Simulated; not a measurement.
**Hg: energies, forces and stress near the listed structure**

Aim: see how energy, forces, stress and gap of Hg answer to random distortions, further strains and shifts, swapped elements, distortions that keep the symmetry, other functionals. Nothing is relaxed unless a step says so.

Program: an electronic-structure code. Level of theory: DFT PBE, scalar-relativistic, plane waves, PAW. These are calculated values, not measurements.

### 1 The starting structure

The structure is tetragonal, space group I4/mmm (No. 139). The conventional cell has a = 4.139 Å, b = 4.139 Å, c = 3.605 Å, α = 90.00°, β = 90.00°, γ = 90.00°. Around Hg (site symmetry 4/mmm) lie 10 Hg at 3.44 to 3.60 Å.

Structure file:

```
Hg
1.0
    -2.06969    2.06969    1.80226
     2.06969   -2.06969    1.80226
     2.06969    2.06969   -1.80226
Hg
1
Direct
  0.00000 0.00000 0.00000
```

The structure comes from the Materials Project (structure only).

### 2 One element swapped, cell strained: Hg → Cd, first probe

The change: Cd takes all sites of Hg, and lengths are scaled by 1.055 as a first guess of the size; strain xx, yy, zz, yz, xz, xy = -0.7, -0.7, -0.7, +0.0, +0.0, +0.0 %.

Contents of input.yaml:

```yaml
crystal:
  lattice:
    - [-2.1676149046, 2.1676149046, 1.8875251198]
    - [2.1676149046, -2.1676149046, 1.8875251198]
    - [2.1676149046, 2.1676149046, -1.8875251198]
  atoms:
    - { symbol: Cd, position: [0.0, 0.0, 0.0] }
basis:
  ecutwfc: 420
kpoints:
  mp_grid: { grid: [6, 6, 6] }
hamiltonian:
  xc: pbe
scf:
  occupations: { method: gaussian, width: 0.1 }
output:
  forces: true
  stress: true
  eigenvalues: true
```

Run with:

```sh
dft run input.yaml --threads 1 --pin off --max-ram 1331MiB --backend cpu --events-out ev --progress --plain --runs-dir out
```

The log of the run (excerpt; [...] marks lines left out):

```text
[...]
SCF converged after 6 iterations
Free energy (F): -8254.164374 eV
[...]
E sigma→0 (E₀):  -8254.163832 eV
Entropy (-TS):   -0.001085 eV (-1.085 meV/atom)
Fermi energy:    7.096564 eV
[...]
--- Forces (eV/Å), atoms counted from 1 ---
  atom   1  Cd     0.00000000     0.00000000     0.00000000
[...]
--- Stress (GPa, compression-positive) ---
       -3.949141       0.000000       0.000000
        0.000000      -3.949141       0.000000
        0.000000      -0.000000      -2.927814
  P = ⅓ Tr σ = -3.6087 GPa (-36.087 kbar)
--- Band table (eV; the first three rows and the last of 30) ---
  k-point 0: bands = ["-95.0531", "-56.1081", "-56.1081", "-56.1063", "-1.0932", "-0.9865", "-0.9865", "-0.8887", "-0.7765", "1.4216", "17.2399", "17.2399", "18.8473", "20.3416"]
[...]
```

It took 0.53 s on 1 thread of an x86-64 CPU, shared host; peak memory 0.33 GiB.

### 3 One element swapped, cell strained: Hg → Cd

Edit input.yaml of step 2 so:

```diff
@@ -10,3 +10,3 @@
 kpoints:
-  mp_grid: { grid: [6, 6, 6] }
+  mp_grid: { grid: [14, 14, 14] }
 hamiltonian:
```

Run with:

```sh
dft run input.yaml --threads 1 --pin off --max-ram 1331MiB --backend cpu --events-out ev --progress --plain --runs-dir out
```

The log of the run (excerpt; [...] marks lines left out):

```text
Warning: RAYON_NUM_THREADS=1 ignored (pool sized by the plan → 1); use --threads N
[...]
Pseudopotentials: kind: paw
Pseudopotential: Cd, paw, valence charge 20, recommended cutoff 420 eV (normal), Cd.paw
Functional definition: PBE
[...]
Crystal: 1 atoms, lattice volume = 35.475 Å³
Basis set: ecut = 420 eV, 679 PW (Γ), exchange–correlation on 50×50×50 points (8 copies of the dense FFT grid, shifted against one another)
Bands: 14, of which v1, the nominal top of the filled ones, is band 10 counted from 1 (9 counted from 0)
Symmetry: 16 space group operations
Space group: I4/mmm (ITA 139), of the structure as read, at distance tolerance 3.3e-5 Å
k-points: 244 of 2744
[...]
SCF iter   1: F=—  HF=-8254.158475 eV  |F-HF|=—  |Δ(HF+E_count)|=         —  Δρ=1.07e-3  dr2=6.63e-4  ethr=1.77e-3  ⟨swp⟩=5.7  Hψ=17439  notcnv=0
[...]
SCF iter   6: F=-8254.158586 eV  HF=-8254.158586 eV  |F-HF|=3.58e-9  |Δ(HF+E_count)|=   1.33e-7  Δρ=3.19e-6  dr2=3.98e-9  ethr=4.69e-10  ⟨swp⟩=2.1  Hψ=11817  notcnv=0
[...]
SCF converged after 6 iterations
Free energy (F): -8254.158586 eV
[...]
E sigma→0 (E₀):  -8254.157824 eV
Entropy (-TS):   -0.001524 eV (-1.524 meV/atom)
Fermi energy:    7.267511 eV
[...]
--- Forces (eV/Å), atoms counted from 1 ---
  atom   1  Cd    -0.00000000    -0.00000000     0.00000000
[...]
--- Stress (GPa, compression-positive) ---
       -3.557691       0.000000      -0.000000
        0.000000      -3.557691       0.000000
        0.000000      -0.000000      -3.296145
  P = ⅓ Tr σ = -3.4705 GPa (-34.705 kbar)
--- Band table (eV; the first three rows and the last of 244) ---
  k-point 0: bands = ["-95.0458", "-56.1009", "-56.1009", "-56.0993", "-1.0868", "-0.9805", "-0.9805", "-0.8827", "-0.7702", "1.4234", "17.2415", "17.2415", "18.8493", "20.3442"]
[...]
```

It took 2.8 s on 1 thread of an x86-64 CPU, shared host; peak memory 0.43 GiB.

### 4 Functional and cell changed: r2SCAN

What differs from the listed cell: strain xx, yy, zz, yz, xz, xy = +0.8, +0.8, +2.3, +0.0, +0.0, +0.0 %.

Contents of input.yaml:

```yaml
crystal:
  lattice:
    - [-2.0871011349, 2.0871011349, 1.8444488598]
    - [2.0871011349, -2.0871011349, 1.8444488598]
    - [2.0871011349, 2.0871011349, -1.8444488598]
  atoms:
    - { symbol: Hg, position: [0.0, 0.0, 0.0] }
basis:
  ecutwfc: 500
kpoints:
  mp_grid: { grid: [16, 16, 16] }
hamiltonian:
  xc: r2scan
scf:
  occupations: { method: gaussian, width: 0.1 }
output:
  forces: true
  stress: true
  eigenvalues: true
```

Run with:

```sh
dft run input.yaml --threads 1 --pin off --max-ram 1331MiB --backend cpu --events-out ev --progress --plain --runs-dir out
```

The log of the run (excerpt; [...] marks lines left out):

```text
Warning: RAYON_NUM_THREADS=1 ignored (pool sized by the plan → 1); use --threads N
[...]
[... 1 set-up line as earlier in the session ...]
Pseudopotential: Hg, paw, valence charge 20, recommended cutoff 500 eV (meta_gga), Hg.paw
Functional definition: r2SCAN
[...]
Crystal: 1 atoms, lattice volume = 32.138 Å³
Basis set: ecut = 500 eV, 847 PW (Γ), exchange–correlation on 108×108×108 points (64 copies of the dense FFT grid, shifted against one another)
Bands: 14, of which v1, the nominal top of the filled ones, is band 10 counted from 1 (9 counted from 0)
[... 1 set-up line as earlier in the session ...]
Space group: I4/mmm (ITA 139), of the structure as read, at distance tolerance 3.2e-5 Å
k-points: 349 of 4096
[...]
SCF iter   1: F=—  HF=-13827.795892 eV  |F-HF|=—  |Δ(HF+E_count)|=         —  Δρ=7.39e-3  dr2=2.25e-2  dr2_τ=7.79e-4  ethr=1.77e-3  ⟨swp⟩=5.8  Hψ=26428  notcnv=0
[...]
SCF iter   6: F=-13827.789515 eV  HF=-13827.789515 eV  |F-HF|=1.65e-8  |Δ(HF+E_count)|=   5.39e-7  Δρ=1.19e-5  dr2=4.51e-8  dr2_τ=7.80e-9  ethr=5.00e-10  ⟨swp⟩=6.2  Hψ=22024  notcnv=0
[...]
SCF converged after 6 iterations
Free energy (F): -13827.789515 eV
[...]
E sigma→0 (E₀):  -13827.789182 eV
Entropy (-TS):   -0.000667 eV (-0.667 meV/atom)
Fermi energy:    9.517225 eV
[...]
--- Forces (eV/Å), atoms counted from 1 ---
  atom   1  Hg     0.00000000     0.00000000     0.00000000
[...]
--- Stress (GPa, compression-positive) ---
       -1.635802       0.000000       0.000000
        0.000000      -1.635802      -0.000000
        0.000000       0.000000      -1.521536
  P = ⅓ Tr σ = -1.5977 GPa (-15.977 kbar)
--- Band table (eV; the first three rows and the last of 349) ---
  k-point 0: bands = ["-107.1334", "-54.9610", "-54.9610", "-54.9609", "2.4225", "2.6687", "2.8719", "2.8719", "3.1163", "3.3415", "21.3757", "21.3757", "23.2956", "24.0872"]
[...]
```

Wall time 7.7 s (1 thread of an x86-64 CPU, shared host); peak memory 0.57 GiB.

### 5 Functional and cell changed: r2SCAN

The change: strain xx, yy, zz, yz, xz, xy = +5.0, +5.0, +5.0, +0.0, +0.0, +0.0 %.

Contents of input.yaml:

```yaml
crystal:
  lattice:
    - [-2.1725588415, 2.1725588415, 1.8918302226]
    - [2.1725588415, -2.1725588415, 1.8918302226]
    - [2.1725588415, 2.1725588415, -1.8918302226]
  atoms:
    - { symbol: Hg, position: [0.0, 0.0, 0.0] }
basis:
  ecutwfc: 500
kpoints:
  mp_grid: { grid: [16, 16, 16] }
hamiltonian:
  xc: r2scan
scf:
  occupations: { method: gaussian, width: 0.1 }
output:
  forces: true
  stress: true
  eigenvalues: true
```

Run with:

```sh
dft run input.yaml --threads 1 --pin off --max-ram 1331MiB --backend cpu --events-out ev --progress --plain --runs-dir out
```

The log of the run (excerpt; [...] marks lines left out):

```text
Warning: RAYON_NUM_THREADS=1 ignored (pool sized by the plan → 1); use --threads N
[...]
[... 3 set-up lines as earlier in the session ...]
[...]
Crystal: 1 atoms, lattice volume = 35.718 Å³
Basis set: ecut = 500 eV, 911 PW (Γ), exchange–correlation on 108×108×108 points (64 copies of the dense FFT grid, shifted against one another)
Bands: 14, of which v1, the nominal top of the filled ones, is band 10 counted from 1 (9 counted from 0)
[... 2 set-up lines as earlier in the session ...]
k-points: 349 of 4096
[...]
SCF iter   1: F=—  HF=-13827.758535 eV  |F-HF|=—  |Δ(HF+E_count)|=         —  Δρ=7.03e-3  dr2=2.29e-2  dr2_τ=7.90e-4  ethr=1.77e-3  ⟨swp⟩=5.9  Hψ=26668  notcnv=0
[...]
SCF iter   6: F=-13827.751823 eV  HF=-13827.751823 eV  |F-HF|=3.42e-8  |Δ(HF+E_count)|=   7.39e-7  Δρ=1.42e-5  dr2=8.32e-8  dr2_τ=1.05e-8  ethr=5.00e-10  ⟨swp⟩=6.6  Hψ=22262  notcnv=0
[...]
SCF converged after 6 iterations
Free energy (F): -13827.751823 eV
[...]
E sigma→0 (E₀):  -13827.751677 eV
Entropy (-TS):   -0.000293 eV (-0.293 meV/atom)
Fermi energy:    8.124062 eV
[...]
--- Forces (eV/Å), atoms counted from 1 ---
  atom   1  Hg     0.00000000     0.00000000     0.00000000
[...]
--- Stress (GPa, compression-positive) ---
       -1.715149       0.000000       0.000000
        0.000000      -1.715149       0.000000
       -0.000000       0.000000      -1.652284
  P = ⅓ Tr σ = -1.6942 GPa (-16.942 kbar)
--- Band table (eV; the first three rows and the last of 349) ---
  k-point 0: bands = ["-108.4352", "-56.2664", "-56.2664", "-56.2652", "1.4364", "1.5721", "1.6177", "1.6177", "1.7867", "1.9812", "18.9734", "18.9734", "20.7493", "22.2073"]
[...]
```

Run time: 9 s. Hardware: 1 thread of an x86-64 CPU, shared host; peak memory 0.58 GiB.

### 6 Random moves and strain, cell strained

Against the listed cell: strain xx, yy, zz, yz, xz, xy = +4.2, +3.9, +3.7, +0.0, -0.2, +0.5 %.

Contents of input.yaml:

```yaml
crystal:
  lattice:
    - [-2.1494409207, 2.1398842865, 1.8741670592]
    - [2.1421958435, -2.1391273382, 1.8649776134]
    - [2.1701378707, 2.1598242882, -1.8732977873]
  atoms:
    - { symbol: Hg, position: [0.0, 0.0, 0.0] }
basis:
  ecutwfc: 420
kpoints:
  mp_grid: { grid: [14, 14, 12] }
hamiltonian:
  xc: pbe
scf:
  occupations: { method: gaussian, width: 0.1 }
output:
  forces: true
  stress: true
  eigenvalues: true
```

Run with:

```sh
dft run input.yaml --threads 1 --pin off --max-ram 1331MiB --backend cpu --events-out ev --progress --plain --runs-dir out
```

The log of the run (excerpt; [...] marks lines left out):

```text
Warning: RAYON_NUM_THREADS=1 ignored (pool sized by the plan → 1); use --threads N
[...]
[... 1 set-up line as earlier in the session ...]
Pseudopotential: Hg, paw, valence charge 20, recommended cutoff 420 eV (normal), Hg.paw
[... 1 set-up line as earlier in the session ...]
[...]
Crystal: 1 atoms, lattice volume = 34.664 Å³
Basis set: ecut = 420 eV, 673 PW (Γ), exchange–correlation on 48×48×48 points (8 copies of the dense FFT grid, shifted against one another)
Bands: 14, of which v1, the nominal top of the filled ones, is band 10 counted from 1 (9 counted from 0)
Symmetry: 2 space group operations
Space group: P-1 (ITA 2), of the structure as read, at distance tolerance 3.3e-5 Å
k-points: 1180 of 2352
[...]
SCF iter   1: F=—  HF=-13813.438867 eV  |F-HF|=—  |Δ(HF+E_count)|=         —  Δρ=1.34e-3  dr2=8.79e-4  ethr=1.77e-3  ⟨swp⟩=5.7  Hψ=86434  notcnv=0
[...]
SCF iter   6: F=-13813.439284 eV  HF=-13813.439284 eV  |F-HF|=4.94e-9  |Δ(HF+E_count)|=   1.35e-7  Δρ=4.89e-6  dr2=1.12e-8  ethr=5.00e-10  ⟨swp⟩=5.0  Hψ=70632  notcnv=0
[...]
SCF converged after 6 iterations
Free energy (F): -13813.439284 eV
[...]
E sigma→0 (E₀):  -13813.438999 eV
Entropy (-TS):   -0.000569 eV (-0.569 meV/atom)
Fermi energy:    8.613010 eV
[...]
--- Forces (eV/Å), atoms counted from 1 ---
  atom   1  Hg     0.00000000     0.00000000     0.00000000
[...]
--- Stress (GPa, compression-positive) ---
       -0.582023      -0.034366       0.013916
       -0.034366      -0.583465       0.000157
        0.013916       0.000157      -0.442991
  P = ⅓ Tr σ = -0.5362 GPa (-5.362 kbar)
--- Band table (eV; the first three rows and the last of 1180) ---
  k-point 0: bands = ["-105.5136", "-53.9608", "-53.9605", "-53.9598", "2.1044", "2.2740", "2.4607", "2.4846", "2.6426", "2.8576", "19.2027", "19.5041", "21.2570", "22.3112"]
[...]
```

It took 13 s on 1 thread of an x86-64 CPU, shared host; peak memory 0.76 GiB.

[end of part 1 of 2]
